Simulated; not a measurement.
# ClGeH7Si2: single points with varied inputs, part 2 of 2

Gaussian basis; the settings change from run to run. The steps go on from the part before.

### Step 6. PBE-QIDH/pcseg-2

Set apart from the defaults: unrestricted orbitals, atoms shaken by 0.15 Å.

The input, in.yaml:

```yaml
crystal:
  periodic: [false, false, false]
  atoms:
    - {symbol: Si, position_ang: [-1.427110, 1.439125, 0.420105]}
    - {symbol: Ge, position_ang: [0.257915, -0.269193, 0.727681]}
    - {symbol: Si, position_ang: [1.391654, -1.118324, -0.980151]}
    - {symbol: Cl, position_ang: [-0.105335, -1.348014, -2.505903]}
    - {symbol: H, position_ang: [-2.169288, 0.974231, -0.539479]}
    - {symbol: H, position_ang: [-2.123212, 2.053827, 1.674443]}
    - {symbol: H, position_ang: [-0.375577, 2.452465, 0.144946]}
    - {symbol: H, position_ang: [-0.704215, -1.564501, 1.450389]}
    - {symbol: H, position_ang: [0.988956, 0.048877, 2.175462]}
    - {symbol: H, position_ang: [2.653205, -0.072803, -1.286522]}
    - {symbol: H, position_ang: [2.022244, -2.291270, -0.901537]}
basis:
  gaussian: {orbitals: pcseg-2}
magnetization: {spin_polarized: true, initial_magnetization: 0}
hamiltonian: {xc: {name: PBE-QIDH}}
```

Run with:

```console
$ dft run in.yaml --threads 4 --pin off --events-out ev --progress --plain --max-ram 10444MiB
```

Output, shortened:

```text
Functional definition: PBE-QIDH
  name "PBE-QIDH"
  cite "Brémond, Sancho-García, Pérez-Jiménez & Adamo, J. Chem. Phys. 141, 031101 (2014) doi:10.1063/1.4890314"
  cite "Perdew, Burke & Ernzerhof, Phys. Rev. Lett. 77, 3865 (1996) doi:10.1103/PhysRevLett.77.3865"
[...]
1481 factors; integrals over basis functions are off by at most 1.0e-3 eV
[...]
mean field -84869.88469250 eV, -3118.9107355755 hartree, gradient 4.5e-6 eV, S^2 0.000000; 0 other end points of the search recorded, 0 dependent functions left out
24 core orbitals not correlated: weight in the atoms' cores, before any rotation towards them, 1.000 or more for the frozen orbitals, at most 0.000 for the correlated occupied ones
reference -84869.88471289 eV, -3118.9107363246 hartree; 18, 18 occupied and 201, 201 virtual orbitals, 1481 factors
second order -19.41407923 eV of doubles, -0.00000000 eV of singles
Total energy: -84876.35607263 eV, -3119.1485544087 hartree
```

Wall time 11 s (4 threads of Arm Neoverse V2, shared host); peak memory 0.91 GiB.

⟨S²⟩ 0.000.

### Step 7. MP2/x2c-TZVPPall

The input, in.yaml:

```yaml
crystal:
  periodic: [false, false, false]
  atoms:
    - {symbol: Si, position_ang: [-1.289874, 1.422994, 0.428169]}
    - {symbol: Ge, position_ang: [0.066175, -0.466446, 0.927819]}
    - {symbol: Si, position_ang: [1.342903, -1.065958, -0.985283]}
    - {symbol: Cl, position_ang: [0.064630, -1.208903, -2.600739]}
    - {symbol: H, position_ang: [-2.276895, 1.064421, -0.621478]}
    - {symbol: H, position_ang: [-2.011602, 1.878604, 1.645147]}
    - {symbol: H, position_ang: [-0.429185, 2.529192, -0.066796]}
    - {symbol: H, position_ang: [-0.807674, -1.662562, 1.344950]}
    - {symbol: H, position_ang: [1.028824, -0.151824, 2.089300]}
    - {symbol: H, position_ang: [2.349632, -0.022497, -1.302675]}
    - {symbol: H, position_ang: [2.028263, -2.373921, -0.837813]}
basis:
  gaussian: {orbitals: x2c-TZVPPall}
hamiltonian: {xc: {name: HF}}
correlation: {method: mp2}
```

Launched as before.

Output:

```text
Functional definition: HF
  name "HF"
  cite "Fock, Z. Phys. 61, 126 (1930) doi:10.1007/BF01340294"
  parent pbe
  exchange = exact_x
  correlation = 0
1593 factors; integrals over basis functions are off by at most 8.9e-4 eV
mean field evaluation 1: about -85475.5123 eV, gradient 1.9e1 eV
mean field evaluation 2: about -85475.6903 eV, gradient 1.9e1 eV
mean field evaluation 4: about -85477.5127 eV, gradient 3.4e0 eV
mean field evaluation 8: about -85477.5516 eV, gradient 2.4e-1 eV
mean field -85477.55179353 eV, -3141.2420896466 hartree, gradient 2.6e-6 eV, S^2 0.000000; 0 other end points of the search recorded, 0 dependent functions left out
24 core orbitals not correlated: weight in the atoms' cores, before any rotation towards them, 1.000 or more for the frozen orbitals, at most 0.000 for the correlated occupied ones
reference -85477.55179353 eV, -3141.2420896466 hartree; 18, 18 occupied and 230, 230 virtual orbitals, 1593 factors
second order -19.30945979 eV of doubles, -0.00000000 eV of singles
Total energy: -85496.86125332 eV, -3141.9516992055 hartree
Relativity: scalar
```

Run time: 5.5 s. Hardware: 4 threads of Arm Neoverse V2, shared host; peak memory 0.74 GiB.

### Step 8. wB97X/6-31G

Set apart from the defaults: charge -1, multiplicity 2, high accuracy.

Changes to in.yaml since step 7:

```diff
@@ -15,4 +15,7 @@
 basis:
-  gaussian: {orbitals: x2c-TZVPPall}
-hamiltonian: {xc: {name: HF}}
-correlation: {method: mp2}
+  gaussian: {orbitals: 6-31G}
+total_charge: -1
+magnetization: {spin_polarized: true, initial_magnetization: 1}
+hamiltonian: {xc: {name: wB97X}}
+accuracy: high
+output: {forces: true}
```

Same command.

Output, shortened:

```text
Functional definition: wB97X
  name "wB97X"
  cite "Chai & Head-Gordon, J. Chem. Phys. 128, 084106 (2008) doi:10.1063/1.2834918"
  cite "Becke, J. Chem. Phys. 107, 8554 (1997) doi:10.1063/1.475007"
[...]
  # The coefficients of nought are those of the uniform gas.
[...]
      + exact_x_lr(omega)
[...]
      + integral(e_c_pw_opposite_spin*poly(b97_u_opposite, 1, cos1, cos2, cos3, cos4))
1832 factors; integrals over basis functions are off by at most 6.7e-9 eV
447 factors; integrals over basis functions are off by at most 2.5e-9 eV
[...]
mean field -84897.31073704 eV, -3119.9186241223 hartree, gradient 6.5e-8 eV, S^2 0.752656; 4 other end points of the search recorded, 0 dependent functions left out
[...]
reference -84897.31073418 eV, -3119.9186240170 hartree; 43, 42 occupied and 39, 40 virtual orbitals, 1832 factors
Total energy: -84897.31073418 eV, -3119.9186240170 hartree
[...]
Atom 1 at     0.066175    -0.466446     0.927819 Å, force     1.148203    -0.672846    -0.920058 eV/Å
Atom 2 at     1.342903    -1.065958    -0.985283 Å, force     2.758711     0.494018     4.688468 eV/Å
Atom 3 at     0.064630    -1.208903    -2.600739 Å, force    -3.257564    -0.445627    -4.403149 eV/Å
Atom 4 at    -2.276895     1.064421    -0.621478 Å, force    -0.277155     0.031678    -0.190477 eV/Å
Atom 5 at    -2.011602     1.878604     1.645147 Å, force    -0.416470     0.439481     0.308502 eV/Å
Atom 6 at    -0.429185     2.529192    -0.066796 Å, force     0.092901     0.363038    -0.119523 eV/Å
Atom 7 at    -0.807674    -1.662562     1.344950 Å, force    -0.138926    -0.098299     0.230245 eV/Å
Atom 8 at     1.028824    -0.151824     2.089300 Å, force    -0.329941     0.355855     0.534461 eV/Å
Atom 9 at     2.349632    -0.022497    -1.302675 Å, force     0.238612     0.300954    -0.119535 eV/Å
Atom 10 at     2.028263    -2.373921    -0.837813 Å, force    -0.000772    -0.441568    -0.216320 eV/Å
Dipole moment:    -0.423637     0.384389     0.745379 e Å
```

Run time: 53 s. Hardware: 4 threads of Arm Neoverse V2, shared host; peak memory 1.2 GiB.

Largest force 5.495 eV/Å, ⟨S²⟩ 0.753.

### Step 9. CCSD(T)/6-31G

Set apart from the defaults: 1 DIIS vectors.

Changes to in.yaml since step 8:

```diff
@@ -16,6 +16,3 @@
   gaussian: {orbitals: 6-31G}
-total_charge: -1
-magnetization: {spin_polarized: true, initial_magnetization: 1}
-hamiltonian: {xc: {name: wB97X}}
-accuracy: high
-output: {forces: true}
+hamiltonian: {xc: {name: HF}}
+correlation: {method: ccsd_t, diis_vectors: 1}
```

The command is unchanged.

Output, shortened:

```text
Functional definition: HF
  name "HF"
  cite "Fock, Z. Phys. 61, 126 (1930) doi:10.1007/BF01340294"
  parent pbe
[...]
894 factors; integrals over basis functions are off by at most 4.3e-4 eV
[...]
mean field -84799.72319409 eV, -3116.3323480662 hartree, gradient 1.2e-6 eV, S^2 0.000000; 0 other end points of the search recorded, 0 dependent functions left out
24 core orbitals not correlated: weight in the atoms' cores, before any rotation towards them, 1.000 or more for the frozen orbitals, at most 0.000 for the correlated occupied ones
reference -84799.72319409 eV, -3116.3323480662 hartree; 18, 18 occupied and 40, 40 virtual orbitals, 894 factors
second order -9.77407460 eV of doubles, -0.00000000 eV of singles
cycle   1  -10.32529565 eV  change   -5.5e-1 eV  update   9.1e-2
[...]
cycle  11  -10.88513460 eV  change   -1.3e-5 eV  update   9.9e-6
perturbative correction -0.17104524 eV, -0.0062857966 hartree
Total energy: -84810.77937393 eV, -3116.7386551811 hartree
```

It took 1.6 s on 4 threads of Arm Neoverse V2, shared host.

T1 0.008.

### Step 10. r2SCAN50/x2c-TZVPPall

Options: a grid of angular degree 11, D4 dispersion, high accuracy.

Changes to in.yaml since step 9:

```diff
@@ -15,4 +15,4 @@
 basis:
-  gaussian: {orbitals: 6-31G}
-hamiltonian: {xc: {name: HF}}
-correlation: {method: ccsd_t, diis_vectors: 1}
+  gaussian: {orbitals: x2c-TZVPPall, final_grid: {core_spheres: 5, valence_spheres: 4, degree: 11}}
+hamiltonian: {xc: {name: r2SCAN50}, dispersion: d4}
+accuracy: high
```

Same command.

Output, shortened:

```text
Functional definition: r2SCAN50
  name "r2SCAN50"
  cite "Bursch, Neugebauer, Ehlert & Grimme, J. Chem. Phys. 156, 134105 (2022) doi:10.1063/5.0086040"
  cite "Furness, Kaplan, Ning, Perdew & Sun, J. Phys. Chem. Lett. 11, 8208 (2020) doi:10.1021/acs.jpclett.0c02405"
  cite "Furness, Kaplan, Ning, Perdew & Sun, J. Phys. Chem. Lett. 11, 9248 (2020) doi:10.1021/acs.jpclett.0c03077"
  parent r2scan
[...]
4610 factors; integrals over basis functions are off by at most 1.1e-7 eV
[...]
mean field -85572.24734055 eV, -3144.7220868126 hartree, gradient 3.5e-8 eV, S^2 0.000000; 0 other end points of the search recorded, 0 dependent functions left out
reference -85572.24734183 eV, -3144.7220868596 hartree; 42, 42 occupied and 230, 230 virtual orbitals, 4610 factors
Total energy: -85572.34806352 eV, -3144.7257883135 hartree
Relativity: scalar
```

Run time: 17 s. Hardware: 4 threads of Arm Neoverse V2, shared host; peak memory 2.1 GiB.

### Step 11. The runs in one table

| level | charge | multiplicity | geometry | functions | energy (eV) | time |
| --- | --- | --- | --- | --- | --- | --- |
| wB97X/pcseg-2 | 0 | 1 | relaxed | 243 | -84914.901 | 8.5 s |
| RPA/def2-mTZVP | -1 | 2 | relaxed | 123 | -84828.481 | 1.9 s |
| PBE/def2-mTZVP | 0 | 3 | shaken | 123 | -84884.083 | 8.5 s |
| revPBE/cc-pVTZ-DK | 0 | 1 | relaxed | 243 | -85569.155 | 3.5 s |
| PBE-QIDH/pcseg-2 | 0 | 1 | shaken | 243 | -84876.356 | 11 s |
| MP2/x2c-TZVPPall | 0 | 1 | relaxed | 272 | -85496.861 | 5.5 s |
| wB97X/6-31G | -1 | 2 | relaxed | 82 | -84897.311 | 53 s |
| CCSD(T)/6-31G | 0 | 1 | relaxed | 82 | -84810.779 | 1.6 s |
| r2SCAN50/x2c-TZVPPall | 0 | 1 | relaxed | 272 | -85572.348 | 17 s |

### Step 12. What came out

The summary covers parts 1 to 2.

```
                                         quantity                 value
                                             runs                     9
                                         quickest  CCSD(T)/6-31G, 1.6 s
                                          slowest     wB97X/6-31G, 53 s
spread of total energies, same state and geometry              761.6 eV
                  dipole, same state and geometry        1.16 to 1.53 D
```

What this shows: wB97X/6-31G took 32 times as long as CCSD(T)/6-31G. The jobs differ in tasks and options as well as level. Total energies at one charge and spin differ by 762 eV between levels, so only differences within one level mean anything. Some of these runs are scalar-relativistic and others not, which shifts the totals of all-electron atoms past neon by several eV an atom and more; core potentials, where a basis has them, take the core out of the total altogether. At the PBE0-D4/def2-TZVP geometry and in the same state, the sound runs without point charges leave forces up to 0.60 eV/Å (revPBE/cc-pVTZ-DK).
